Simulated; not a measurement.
# Si: scans of the energy surface, part 2 of 3

Aim: for Si, disturb the structure and relax it again.

DFT r2SCAN, scalar-relativistic, plane waves, PAW.

### 5 Relaxation of the disturbed structure

input.yaml

```yaml
crystal:
  lattice:
    - [-3.4970650296, 3.1953536707, 2.0283044909]
    - [3.3683554483, -3.1492785523, 1.7257017494]
    - [3.6481634268, 3.3003769494, -1.9485351679]
  atoms:
    - { symbol: Si, position: [0.1483757372, 0.1836233701, 0.3597213504] }
    - { symbol: Si, position: [0.9101941481, 0.8294301577, 0.6443368644] }
    - { symbol: Si, position: [0.2286289697, 0.8629803881, 0.0630871905] }
    - { symbol: Si, position: [0.712801145, 0.123966084, -0.0671454054] }
basis:
  ecutwfc: 500
kpoints:
  mp_grid: { grid: [8, 8, 8] }
hamiltonian:
  xc: r2scan
scf:
  occupations: { method: gaussian, width: 0.05 }
output:
  forces: true
  stress: true
  eigenvalues: true
  write_density: true
  write_potential: true
  elf: true
  volumetric_format: npy
relax:
  adjacent_minimum: "off"
  f_tol: 0.01
  max_steps: 80
  cell: { stress_tol: 0.1 }
```

Started as:

```
dft run input.yaml --threads 1 --pin off --max-ram 2560MiB --backend cpu --events-out ev --progress --plain --runs-dir out
```

Output:

```text
Warning: RAYON_NUM_THREADS=1 ignored (pool sized by the plan → 1); use --threads N
Engine: dft, aarch64-unknown-linux-gnu
Pseudopotentials: kind: paw
Pseudopotential: Si, paw, valence charge 4, recommended cutoff 500 eV (meta_gga), Si.paw
Functional definition: r2SCAN
  parameter k0 = 0.174
  parameter k1 = 0.065
  parameter a1 = 4.9479
  exchange = r2scan_x(k0 = k0, k1 = k1, a1 = a1)
  correlation = r2scan_c
Crystal: 4 atoms, lattice volume = 85.399 Å³
Basis set: ecut = 500 eV, 2163 PW (Γ), exchange–correlation on 160×144×160 points (64 copies of the dense FFT grid, shifted against one another)
Bands: 12, of which v1, the nominal top of the filled ones, is band 8 counted from 1 (7 counted from 0)
Symmetry: 1 space group operations
Space group: P1 (ITA 1), of the structure as read, at distance tolerance 4.4e-5 Å
k-points: 260 of 512 (time reversal used)
Non-local potential: Si, projectors of the file, l = 0: 2, l = 1: 2, l = 2: 2
PAW form: soft (Blöchl's): semilocal exchange-correlation on the pseudo side does not see the compensation charge
PAW frozen core: Si, regenerated for the run's functional (the file was generated under x = pbe(κ = 0.804, μ = 0.2195149727645171), c = pbe(β = 0.06672455060314922))
PAW one-centre angular grid: Si, 302 points (default); XC on 160 Gauss nodes
Initial density: superposition of atomic densities (neutral atoms: chi_scale 0, normalization atom), corrected by the library's trained network
Initial wavefunctions: pseudopotential atomic-orbital guess
Functional: x = r2scan, c = r2scan; τ floored in thin density (d = 2e-4 eV/Å³)
SCF iter   1: F=—  HF=-2553.829365 eV  |F-HF|=—  |Δ(HF+E_count)|=         —  Δρ=4.80e-3  dr2=2.19e-2  dr2_τ=2.17e-2  ethr=1.77e-3  ⟨swp⟩=6.4  Hψ=23957  notcnv=0
preconditioner: auto → Kerker (q_TF=auto, 2.064 Å⁻¹)  [metal: Δε(μ)=0.005 eV  Ē_g=7.747 eV  σ=0.050 eV  W_gap=0.06  n_scr=16 (ndim 8)  ℏωp=16.1 eV  f_vac=0.000  D(μ)=1.11/eV (n_scr^D=4)]
SCF iter   2: F=—  HF=-2553.851948 eV  |F-HF|=—  |Δ(HF+E_count)|=   2.26e-2  Δρ=3.16e-3  dr2=8.72e-3  dr2_τ=2.53e-5  ethr=1.37e-4  ⟨swp⟩=2.9  Hψ=8302  notcnv=0  defer=9
SCF iter   3: F=—  HF=-2553.851143 eV  |F-HF|=—  |Δ(HF+E_count)|=   8.05e-4  Δρ=3.36e-4  dr2=1.24e-4  dr2_τ=3.22e-6  ethr=5.45e-5  ⟨swp⟩=2.3  Hψ=5016  notcnv=0  defer=9
SCF iter   4: F=—  HF=-2553.851254 eV  |F-HF|=—  |Δ(HF+E_count)|=   1.12e-4  Δρ=1.70e-4  dr2=3.51e-5  dr2_τ=1.55e-7  ethr=7.73e-7  ⟨swp⟩=2.3  Hψ=5166  notcnv=0  defer=9
SCF iter   5: F=—  HF=-2553.851276 eV  |F-HF|=—  |Δ(HF+E_count)|=   2.21e-5  Δρ=3.25e-5  dr2=1.40e-6  dr2_τ=7.02e-9  ethr=2.19e-7  ⟨swp⟩=2.3  Hψ=4980  notcnv=0  defer=9
SCF iter   6: F=-2553.851277 eV  HF=-2553.851277 eV  |F-HF|=2.53e-8  |Δ(HF+E_count)|=   8.36e-7  Δρ=6.17e-6  dr2=4.29e-8  dr2_τ=3.58e-10  ethr=6.25e-10  ⟨swp⟩=8.1  Hψ=26507  notcnv=0
SCF 1 converged in 6 iterations: F = -2553.851277 eV  dr2 = 4.29e-8
relax step   1: F+E_penalty+E_count = -2553.85127716 eV  Δ(F+E_penalty+E_count) = +0.000e0 eV  max|allowed force component| = 2.629e0 eV/Å  Δτ_max = 0.0000 Å  P = -0.359 GPa  Ω = 85.399 Å³  (6 SCF iters, dr2 threshold 1.00e-7 eV, accepted)
Crystal: 4 atoms, lattice volume = 83.453 Å³
Basis set: ecut = 500 eV, 2115 PW (Γ), exchange–correlation on 160×144×160 points (64 copies of the dense FFT grid, shifted against one another)
Initial density: handed on by an earlier stage of this run
Initial wavefunctions: those handed on with the density
iter 1 solved again at ethr=8.53e-4 eV; its pass at ethr=3.10e-3 eV (dr2=1.36e-1 eV) is discarded
SCF iter   1: F=—  HF=-2555.073872 eV  |F-HF|=—  |Δ(HF+E_count)|=         —  Δρ=1.15e-2  dr2=1.40e-1  dr2_τ=1.15e-2  ethr=8.53e-4  ⟨swp⟩=1.0  Hψ=28616  notcnv=0
preconditioner: auto → Kerker (q_TF=auto, 2.072 Å⁻¹)  [metal: Δε(μ)=0.019 eV  Ē_g=8.045 eV  σ=0.050 eV  W_gap=0.21  n_scr=16 (ndim 8)  ℏωp=16.3 eV  f_vac=0.000  D(μ)=0.37/eV (n_scr^D=0)]
SCF iter   2: F=—  HF=-2555.097992 eV  |F-HF|=—  |Δ(HF+E_count)|=   2.41e-2  Δρ=7.02e-3  dr2=5.01e-2  dr2_τ=7.12e-5  ethr=8.53e-4  ⟨swp⟩=3.0  Hψ=5830  notcnv=0
SCF iter   3: F=—  HF=-2555.092147 eV  |F-HF|=—  |Δ(HF+E_count)|=   5.85e-3  Δρ=7.39e-4  dr2=7.81e-4  dr2_τ=5.99e-6  ethr=3.13e-4  ⟨swp⟩=3.0  Hψ=6010  notcnv=0
SCF iter   4: F=—  HF=-2555.092325 eV  |F-HF|=—  |Δ(HF+E_count)|=   1.78e-4  Δρ=3.07e-4  dr2=1.50e-4  dr2_τ=8.14e-7  ethr=4.88e-6  ⟨swp⟩=2.4  Hψ=5282  notcnv=0
SCF iter   5: F=—  HF=-2555.092358 eV  |F-HF|=—  |Δ(HF+E_count)|=   3.37e-5  Δρ=6.55e-5  dr2=5.29e-6  dr2_τ=5.13e-8  ethr=9.37e-7  ⟨swp⟩=2.6  Hψ=5256  notcnv=0
SCF iter   6: F=—  HF=-2555.092360 eV  |F-HF|=—  |Δ(HF+E_count)|=   2.15e-6  Δρ=1.76e-5  dr2=4.32e-7  dr2_τ=2.03e-9  ethr=3.31e-8  ⟨swp⟩=2.0  Hψ=5196  notcnv=0
SCF iter   7: F=-2555.092361 eV  HF=-2555.092361 eV  |F-HF|=2.72e-9  |Δ(HF+E_count)|=   1.68e-7  Δρ=4.12e-6  dr2=3.21e-8  dr2_τ=1.52e-10  ethr=2.50e-9  ⟨swp⟩=10.1  Hψ=25134  notcnv=0
SCF 2 converged in 7 iterations: F = -2555.092361 eV  dr2 = 3.21e-8
relax step   2: F+E_penalty+E_count = -2555.09236057 eV  Δ(F+E_penalty+E_count) = -1.241e0 eV  max|allowed force component| = 1.443e0 eV/Å  Δτ_max = 0.1949 Å  P = -0.342 GPa  Ω = 83.453 Å³  energy of the carried Pulay correction = +8.312e-5 eV  (7 SCF iters, dr2 threshold 4.00e-7 eV, accepted)
Crystal: 4 atoms, lattice volume = 84.453 Å³
Basis set: ecut = 500 eV, 2141 PW (Γ), exchange–correlation on 160×144×160 points (64 copies of the dense FFT grid, shifted against one another)
iter 1 solved again at ethr=4.57e-4 eV; its pass at ethr=3.10e-3 eV (dr2=7.31e-2 eV) is discarded
SCF iter   1: F=—  HF=-2555.678356 eV  |F-HF|=—  |Δ(HF+E_count)|=         —  Δρ=9.83e-3  dr2=7.41e-2  dr2_τ=4.69e-3  ethr=4.57e-4  ⟨swp⟩=1.0  Hψ=28905  notcnv=0
preconditioner: auto → none  [insulator: Δε(μ)=0.219 eV  Ē_g=8.232 eV  σ=0.050 eV  W_gap=1.00  n_scr=16 (ndim 8)  ℏωp=16.2 eV  f_vac=0.000  D(μ)=0.00/eV (n_scr^D=0)  ε∞_Penn≈4.9]
SCF iter   2: F=—  HF=-2555.712576 eV  |F-HF|=—  |Δ(HF+E_count)|=   3.42e-2  Δρ=4.65e-3  dr2=1.44e-2  dr2_τ=5.56e-5  ethr=4.57e-4  ⟨swp⟩=3.0  Hψ=6117  notcnv=0
SCF iter   3: F=—  HF=-2555.715659 eV  |F-HF|=—  |Δ(HF+E_count)|=   3.08e-3  Δρ=1.43e-3  dr2=2.89e-3  dr2_τ=2.78e-5  ethr=8.98e-5  ⟨swp⟩=2.9  Hψ=6092  notcnv=0
SCF iter   4: F=—  HF=-2555.715288 eV  |F-HF|=—  |Δ(HF+E_count)|=   3.71e-4  Δρ=3.10e-4  dr2=8.37e-5  dr2_τ=7.09e-7  ethr=1.81e-5  ⟨swp⟩=2.2  Hψ=4574  notcnv=0
SCF iter   5: F=—  HF=-2555.715297 eV  |F-HF|=—  |Δ(HF+E_count)|=   8.73e-6  Δρ=1.20e-4  dr2=1.06e-5  dr2_τ=8.71e-8  ethr=5.23e-7  ⟨swp⟩=2.1  Hψ=4907  notcnv=0
SCF iter   6: F=—  HF=-2555.715300 eV  |F-HF|=—  |Δ(HF+E_count)|=   3.48e-6  Δρ=3.27e-5  dr2=6.80e-7  dr2_τ=4.83e-9  ethr=6.63e-8  ⟨swp⟩=2.8  Hψ=5262  notcnv=0
SCF iter   7: F=-2555.715301 eV  HF=-2555.715301 eV  |F-HF|=5.67e-9  |Δ(HF+E_count)|=   5.57e-7  Δρ=7.57e-6  dr2=7.43e-8  dr2_τ=5.61e-10  ethr=2.50e-9  ⟨swp⟩=11.1  Hψ=27365  notcnv=0
SCF 3 converged in 7 iterations: F = -2555.715301 eV  dr2 = 7.43e-8
relax step   3: F+E_penalty+E_count = -2555.71530072 eV  Δ(F+E_penalty+E_count) = -6.229e-1 eV  max|allowed force component| = 6.174e-1 eV/Å  Δτ_max = 0.2000 Å  P = +0.476 GPa  Ω = 84.453 Å³  energy of the carried Pulay correction = +4.017e-5 eV  (7 SCF iters, dr2 threshold 4.00e-7 eV, accepted)
Crystal: 4 atoms, lattice volume = 84.828 Å³
Basis set: ecut = 500 eV, 2109 PW (Γ), exchange–correlation on 160×144×160 points (64 copies of the dense FFT grid, shifted against one another)
iter 1 solved again at ethr=1.02e-4 eV; its pass at ethr=3.10e-3 eV (dr2=1.62e-2 eV) is discarded
SCF iter   1: F=—  HF=-2555.787790 eV  |F-HF|=—  |Δ(HF+E_count)|=         —  Δρ=4.75e-3  dr2=1.64e-2  dr2_τ=1.00e-3  ethr=1.02e-4  ⟨swp⟩=1.1  Hψ=27251  notcnv=0
preconditioner: auto → none  [insulator: Δε(μ)=0.403 eV  Ē_g=8.248 eV  σ=0.050 eV  W_gap=1.00  n_scr=16 (ndim 8)  ℏωp=16.1 eV  f_vac=0.000  D(μ)=0.00/eV (n_scr^D=0)  ε∞_Penn≈4.8]
SCF iter   2: F=—  HF=-2555.795144 eV  |F-HF|=—  |Δ(HF+E_count)|=   7.35e-3  Δρ=2.30e-3  dr2=3.35e-3  dr2_τ=1.03e-5  ethr=1.02e-4  ⟨swp⟩=3.0  Hψ=6066  notcnv=0
SCF iter   3: F=—  HF=-2555.796020 eV  |F-HF|=—  |Δ(HF+E_count)|=   8.76e-4  Δρ=5.77e-4  dr2=5.80e-4  dr2_τ=5.27e-6  ethr=2.10e-5  ⟨swp⟩=2.8  Hψ=5243  notcnv=0
SCF iter   4: F=—  HF=-2555.795909 eV  |F-HF|=—  |Δ(HF+E_count)|=   1.11e-4  Δρ=1.37e-4  dr2=1.78e-5  dr2_τ=1.67e-7  ethr=3.62e-6  ⟨swp⟩=2.1  Hψ=4680  notcnv=0
SCF iter   5: F=—  HF=-2555.795912 eV  |F-HF|=—  |Δ(HF+E_count)|=   2.91e-6  Δρ=5.22e-5  dr2=2.14e-6  dr2_τ=1.70e-8  ethr=1.12e-7  ⟨swp⟩=2.1  Hψ=4903  notcnv=0
SCF iter   6: F=-2555.795912 eV  HF=-2555.795912 eV  |F-HF|=8.39e-8  |Δ(HF+E_count)|=   6.13e-7  Δρ=1.19e-5  dr2=6.96e-8  dr2_τ=6.37e-10  ethr=2.50e-9  ⟨swp⟩=11.2  Hψ=27861  notcnv=0
SCF 4 converged in 6 iterations: F = -2555.795912 eV  dr2 = 6.96e-8
relax step   4: F+E_penalty+E_count = -2555.79591235 eV  Δ(F+E_penalty+E_count) = -8.061e-2 eV  max|allowed force component| = 4.866e-2 eV/Å  Δτ_max = 0.0878 Å  P = +0.283 GPa  Ω = 84.828 Å³  energy of the carried Pulay correction = +2.418e-5 eV  (6 SCF iters, dr2 threshold 4.00e-7 eV, accepted)
Crystal: 4 atoms, lattice volume = 85.102 Å³
Basis set: ecut = 500 eV, 2111 PW (Γ), exchange–correlation on 160×144×160 points (64 copies of the dense FFT grid, shifted against one another)
iter 1 solved again at ethr=2.19e-6 eV; its pass at ethr=3.10e-3 eV (dr2=3.50e-4 eV) is discarded
SCF iter   1: F=—  HF=-2555.796761 eV  |F-HF|=—  |Δ(HF+E_count)|=         —  Δρ=7.70e-4  dr2=3.82e-4  dr2_τ=1.74e-5  ethr=2.19e-6  ⟨swp⟩=2.1  Hψ=25132  notcnv=0
preconditioner: auto → none  [insulator: Δε(μ)=0.428 eV  Ē_g=8.235 eV  σ=0.050 eV  W_gap=1.00  n_scr=16 (ndim 8)  ℏωp=16.1 eV  f_vac=0.000  D(μ)=0.00/eV (n_scr^D=0)  ε∞_Penn≈4.8]
SCF iter   2: F=—  HF=-2555.797002 eV  |F-HF|=—  |Δ(HF+E_count)|=   2.41e-4  Δρ=3.93e-4  dr2=8.80e-5  dr2_τ=2.35e-7  ethr=2.19e-6  ⟨swp⟩=2.0  Hψ=5192  notcnv=0
SCF iter   3: F=—  HF=-2555.797035 eV  |F-HF|=—  |Δ(HF+E_count)|=   3.30e-5  Δρ=6.75e-5  dr2=9.43e-6  dr2_τ=7.33e-8  ethr=5.50e-7  ⟨swp⟩=2.2  Hψ=5223  notcnv=0
SCF iter   4: F=—  HF=-2555.797033 eV  |F-HF|=—  |Δ(HF+E_count)|=   1.98e-6  Δρ=1.98e-5  dr2=6.02e-7  dr2_τ=5.30e-9  ethr=5.89e-8  ⟨swp⟩=2.1  Hψ=4713  notcnv=0
SCF iter   5: F=-2555.797033 eV  HF=-2555.797033 eV  |F-HF|=8.71e-9  |Δ(HF+E_count)|=   6.12e-8  Δρ=5.25e-6  dr2=1.74e-8  dr2_τ=1.08e-10  ethr=2.50e-9  ⟨swp⟩=10.0  Hψ=25056  notcnv=0
SCF 5 converged in 5 iterations: F = -2555.797033 eV  dr2 = 1.74e-8
relax step   5: F+E_penalty+E_count = -2555.79703260 eV  Δ(F+E_penalty+E_count) = -1.120e-3 eV  max|allowed force component| = 9.316e-3 eV/Å  Δτ_max = 0.0097 Å  P = +0.034 GPa  Ω = 85.102 Å³  energy of the carried Pulay correction = +1.256e-5 eV  (5 SCF iters, dr2 threshold 4.00e-7 eV, accepted)
Crystal: 4 atoms, lattice volume = 85.117 Å³
iter 1 solved again at ethr=2.74e-7 eV; its pass at ethr=3.10e-3 eV (dr2=4.38e-5 eV) is discarded
SCF iter   1: F=—  HF=-2555.797198 eV  |F-HF|=—  |Δ(HF+E_count)|=         —  Δρ=2.72e-4  dr2=4.90e-5  dr2_τ=1.60e-6  ethr=2.74e-7  ⟨swp⟩=2.5  Hψ=24618  notcnv=0
preconditioner: auto → none  [insulator: Δε(μ)=0.443 eV  Ē_g=8.236 eV  σ=0.050 eV  W_gap=1.00  n_scr=16 (ndim 8)  ℏωp=16.1 eV  f_vac=0.000  D(μ)=0.00/eV (n_scr^D=0)  ε∞_Penn≈4.8]
SCF iter   2: F=—  HF=-2555.797215 eV  |F-HF|=—  |Δ(HF+E_count)|=   1.72e-5  Δρ=1.36e-4  dr2=1.03e-5  dr2_τ=2.69e-8  ethr=2.74e-7  ⟨swp⟩=2.0  Hψ=5187  notcnv=0
SCF iter   3: F=—  HF=-2555.797219 eV  |F-HF|=—  |Δ(HF+E_count)|=   3.38e-6  Δρ=2.12e-5  dr2=5.85e-7  dr2_τ=5.31e-9  ethr=6.43e-8  ⟨swp⟩=2.0  Hψ=5200  notcnv=0
SCF iter   4: F=-2555.797219 eV  HF=-2555.797219 eV  |F-HF|=3.83e-8  |Δ(HF+E_count)|=   3.04e-8  Δρ=6.12e-6  dr2=6.49e-8  dr2_τ=5.14e-10  ethr=6.88e-10  ⟨swp⟩=10.7  Hψ=26129  notcnv=0
SCF 6 converged in 4 iterations: F = -2555.797219 eV  dr2 = 6.49e-8
relax step   6: F+E_penalty+E_count = -2555.79721878 eV  Δ(F+E_penalty+E_count) = -1.862e-4 eV  max|allowed force component| = 1.420e-3 eV/Å  Δτ_max = 0.0032 Å  P = +0.004 GPa  Ω = 85.117 Å³  energy of the carried Pulay correction = +1.192e-5 eV  (4 SCF iters, dr2 threshold 1.10e-7 eV, accepted)
Basis set: ecut = 500 eV, 2111 PW (Γ), exchange–correlation on 160×160×160 points (64 copies of the dense FFT grid, shifted against one another)
Initial wavefunctions: pseudopotential atomic-orbital guess (no wavefunctions were taken with the density)
iter 1 solved again at ethr=9.77e-8 eV; its pass at ethr=3.10e-3 eV (dr2=1.56e-5 eV) is discarded
SCF iter   1: F=—  HF=-2555.797090 eV  |F-HF|=—  |Δ(HF+E_count)|=         —  Δρ=3.75e-5  dr2=1.54e-7  dr2_τ=2.22e-7  ethr=9.77e-8  ⟨swp⟩=3.0  Hψ=32416  notcnv=0
SCF iter   2: F=—  HF=-2555.797092 eV  |F-HF|=—  |Δ(HF+E_count)|=   1.44e-6  Δρ=1.91e-5  dr2=3.09e-8  dr2_τ=8.38e-9  ethr=9.64e-10  ⟨swp⟩=2.0  Hψ=5200  notcnv=0
SCF iter   3: F=—  HF=-2555.797092 eV  |F-HF|=—  |Δ(HF+E_count)|=   4.81e-7  Δρ=8.22e-6  dr2=6.34e-9  dr2_τ=1.54e-9  ethr=1.93e-10  ⟨swp⟩=2.0  Hψ=5200  notcnv=0
SCF iter   4: F=-2555.797092 eV  HF=-2555.797092 eV  |F-HF|=9.91e-11  |Δ(HF+E_count)|=   1.11e-7  Δρ=4.07e-7  dr2=1.10e-10  dr2_τ=2.75e-12  ethr=1.00e-12  ⟨swp⟩=6.5  Hψ=20472  notcnv=0
SCF 7 converged in 4 iterations: F = -2555.797092 eV  dr2 = 1.10e-10
relax step   7: F+E_penalty+E_count = -2555.79709211 eV  Δ(F+E_penalty+E_count) = +1.267e-4 eV  max|allowed force component| = 1.419e-3 eV/Å  Δτ_max = 0.0000 Å  P = +0.005 GPa  Ω = 85.117 Å³  stress off target by 3.64e-2 GPa  SCF on the basis re-selected at this cell (its energy is not comparable with the rows above)  (4 SCF iters)
basis re-selected at this cell: Δ(F+E_penalty+E_count) = +1.267e-4 eV, ΔP = +0.001 GPa vs the last step (what re-selecting the basis moved, of the pressure what is left beyond the Pulay correction that the steps carried, after the strain that the cell walked since its last selection, with what the two solves' SCF thresholds leave and, on support functions, any second-order correction that the steps lacked; it is no measure of the basis error at this ecutwfc). The dense FFT grid was sized anew with the basis: this SCF ran on 40×40×40 points, the steps before it on 40×36×40, so part of this shift can come from that change (see relax.cell in the input reference). This SCF's stress stands 3.64e-2 GPa from its target on what of the cell is left free (relax.cell.stress_tol is 1.00e-1 GPa) and its largest allowed force component is 1.42e-3 eV/Å (relax.f_tol is 1.00e-2 eV/Å): within both
SCF converged after 4 iterations
Free energy (F): -2555.797092 eV
Harris-Foulkes:  -2555.797092 eV  (|F-HF|=9.91e-11)
Internal energy: -2555.797092 eV  (E = F + TS)
E sigma→0 (E₀):  -2555.797092 eV
Fermi energy:    5.977549 eV
--- Per-component energies (eV) ---
  E_band       = 4.806442
  E_kinetic    = 161.221696
  E_local      = -135.641398  (includes V_loc(G=0)·N_el)
  E_nonlocal   = 99.983141
  E_hartree    = 39.923354
  E_xc         = -205.663125
  E_vxc        = -198.608940  (∫ρ·V_xc dr)
  E_paw        = -2077.920903  (= ΣΔE_a)
  E_vpaw       = -9.864503  (= ΣTr[D̂ρ^β])
  E_aug_tail   = 0.000017  (compensation charges beyond the density's cutoff)
  E_vtau       = 7.869668  (kinetic-family band-sum trace: ∫τ·v_τ [+ j·A + Jᵃ·Aᵃ] dr)
  E_ewald      = -437.394141
  E_core_change = -0.305732  (= ΣΔE_core)
  E_smearing   = -0.000000  (= −TS)
  E_closure    = 0.000000  (closes the sum)
  Σ components = -2555.797092   (vs F -2555.797092, Δ=0.00e0)
--- Forces (eV/Å), atoms counted from 1 ---
  atom   1  Si    -0.00070291    -0.00052891    -0.00114892
  atom   2  Si     0.00038985     0.00085845    -0.00112627
  atom   3  Si     0.00078502    -0.00088556     0.00085651
  atom   4  Si    -0.00047185     0.00055593     0.00141869
  max |Σ_I F_I| component: 1.10e-7 eV/Å
--- Stress (GPa, compression-positive) ---
        0.023555      -0.001883      -0.003129
       -0.001883       0.026548       0.001239
       -0.003129       0.001239      -0.036172
  P = ⅓ Tr σ = 0.0046 GPa (0.046 kbar)
--- Band table (eV; the first three rows and the last of 260) ---
  k-point 0: bands = ["-6.8804", "-2.4168", "-0.0561", "-0.0555", "1.8078", "4.1634", "4.1636", "5.1536", "7.3106", "7.6093", "7.6102", "8.2707"]
  k-point 1: bands = ["-6.7899", "-2.7892", "-0.0317", "0.0170", "2.2589", "4.0636", "4.1423", "4.6460", "7.1717", "7.5940", "8.1657", "8.1720"]
  k-point 2: bands = ["-6.5251", "-3.5794", "0.0519", "0.2191", "3.1335", "3.7833", "3.8606", "4.0928", "6.7865", "7.9643", "8.0657", "8.3430"]
  k-point 259: bands = ["-4.5594", "-4.5592", "-3.8289", "0.5179", "2.6398", "5.5093", "5.7556", "5.7565", "6.3302", "9.5003", "9.5528", "10.0252"]
--- Relaxed structure (6 steps of the walk, 6 accepted, 1 SCFs on fresh bases) ---
  F+E_penalty+E_count = -2555.79709211 eV   max|allowed force component| = 1.419e-3 eV/Å   (the final SCF, on the basis selected at the relaxed cell)
  cell:  # Å, volume = 85.1168 Å³
    - [-3.326279081459732, 3.3261886233368516, 1.9231007251559304]
    - [3.3264340535329624, -3.326247363168456, 1.9231858271931017]
    - [3.326459748790438, 3.326435693831807, -1.9231112917909443]
  atoms:
    - { symbol: Si, position: [0.1789295333939264, 0.17892535940683366, 0.35761225987781486] }
    - { symbol: Si, position: [0.8213048696191099, 0.8213148349552395, 0.6423875871363078] }
    - { symbol: Si, position: [0.17868748045761457, 0.821076364497195, 5.4674113372220364e-6] }
    - { symbol: Si, position: [0.8210781165293493, 0.17868344104073208, -5.314525459682878e-6] }
```

Wall time 9.5 min (1 thread of Arm Neoverse V1, shared host); peak memory 0.8 GiB.

Step by step:

```
step  energy from step 1 (eV/cell)  largest force component (eV/Å)  pressure (GPa)  volume (Å³)
   1                        0.0000                          2.6291           -0.36        85.40
   2                       -1.2411                          1.4426           -0.34        83.45
   3                       -1.8640                          0.6174            0.48        84.45
   4                       -1.9446                          0.0487            0.28        84.83
   5                       -1.9458                          0.0093            0.03        85.10
   6                       -1.9459                          0.0014            0.00        85.12
   7                       -1.9458                          0.0014            0.00        85.12
```

Step 1 is the start. Step 7 repeats the geometry before it on a plane-wave basis chosen anew for that cell, so its energy need not be comparable with the rows above.

|  | before | after | change |
| --- | --- | --- | --- |
| a (Å) | 5.153 | 5.082 | -1.4 % |
| b (Å) | 4.924 | 5.082 | +3.2 % |
| c (Å) | 5.291 | 5.082 | -4.0 % |
| α (°) | 93.23 | 98.23 | +5.4 % |
| β (°) | 103.07 | 98.23 | -4.7 % |
| γ (°) | 136.30 | 135.53 | -0.6 % |
| volume (Å³/atom) | 21.35 | 21.28 | -0.3 % |
| shortest distance (Å) | 2.143 | 2.344 | +9.4 % |
| space group (0.01 Å) | P1 | I4/mmm | changed |

The maps below are laid out on this run's own conventional cell (a, b, c = 6.653, 6.653, 3.846 Å).

Density in a lattice plane of the grid's cell (edges 6.65 and 6.65 Å, at 0.000 of the third edge), which holds Si.

Ten even steps from '0' (0.02 e/Å³) to '9' (0.55 e/Å³):
```
446899752100000125799864
667666653100000135666676
997311353100000135311379
998311454210001245411389
777534664210001246643577
444455543100000134555444
112233321100000112333221
000111110000000001111100
000000000000000000000000
000000000000000000000000
000000000000000000000000
000111110000000001111100
112233321100000112333221
444455543100000134555444
777534664210001246643577
998311454210001245411389
997311353100000135311379
667666653100000135666676
446899752100000125799864
335799742100000124799753
```
Columns run along the first of these edges and rows up along the second, over one cell in 24 and 20 even steps from the bottom left corner. Atoms in the plane (fractional): Si at (0.18, 0.18), Si at (0.82, 0.82), Si at (0.82, 0.18), Si at (0.18, 0.82).

ELF in the same plane.

Ten even steps from '0' (0.01) to '9' (0.96):
```
446899986310001368999864
776556665310001356665567
996233244310001344233269
997343245310001354234379
998422465310001356422489
887545665310001356654578
654445543100000134554445
222222221000000012222222
000000000000000000000000
000000000000000000000000
000000000000000000000000
222222221000000012222222
654445543100000134554445
887545665310001356654578
998422465310001356422489
997343245310001354234379
996233244310001344233269
776556665310001356665567
446899986310001368999864
236899997410001479999863
```
Columns run along the first of these edges and rows up along the second, over one cell in 24 and 20 even steps from the bottom left corner. Atoms in the plane (fractional): Si at (0.18, 0.18), Si at (0.82, 0.82), Si at (0.82, 0.18), Si at (0.18, 0.82).

Both are smooth fields of the valence electrons: close to the nuclei they are not physical.

Outside the cores ELF peaks at 0.96 on the Si–Si line, 1.2 Å from Si.

[end of part 2 of 3]
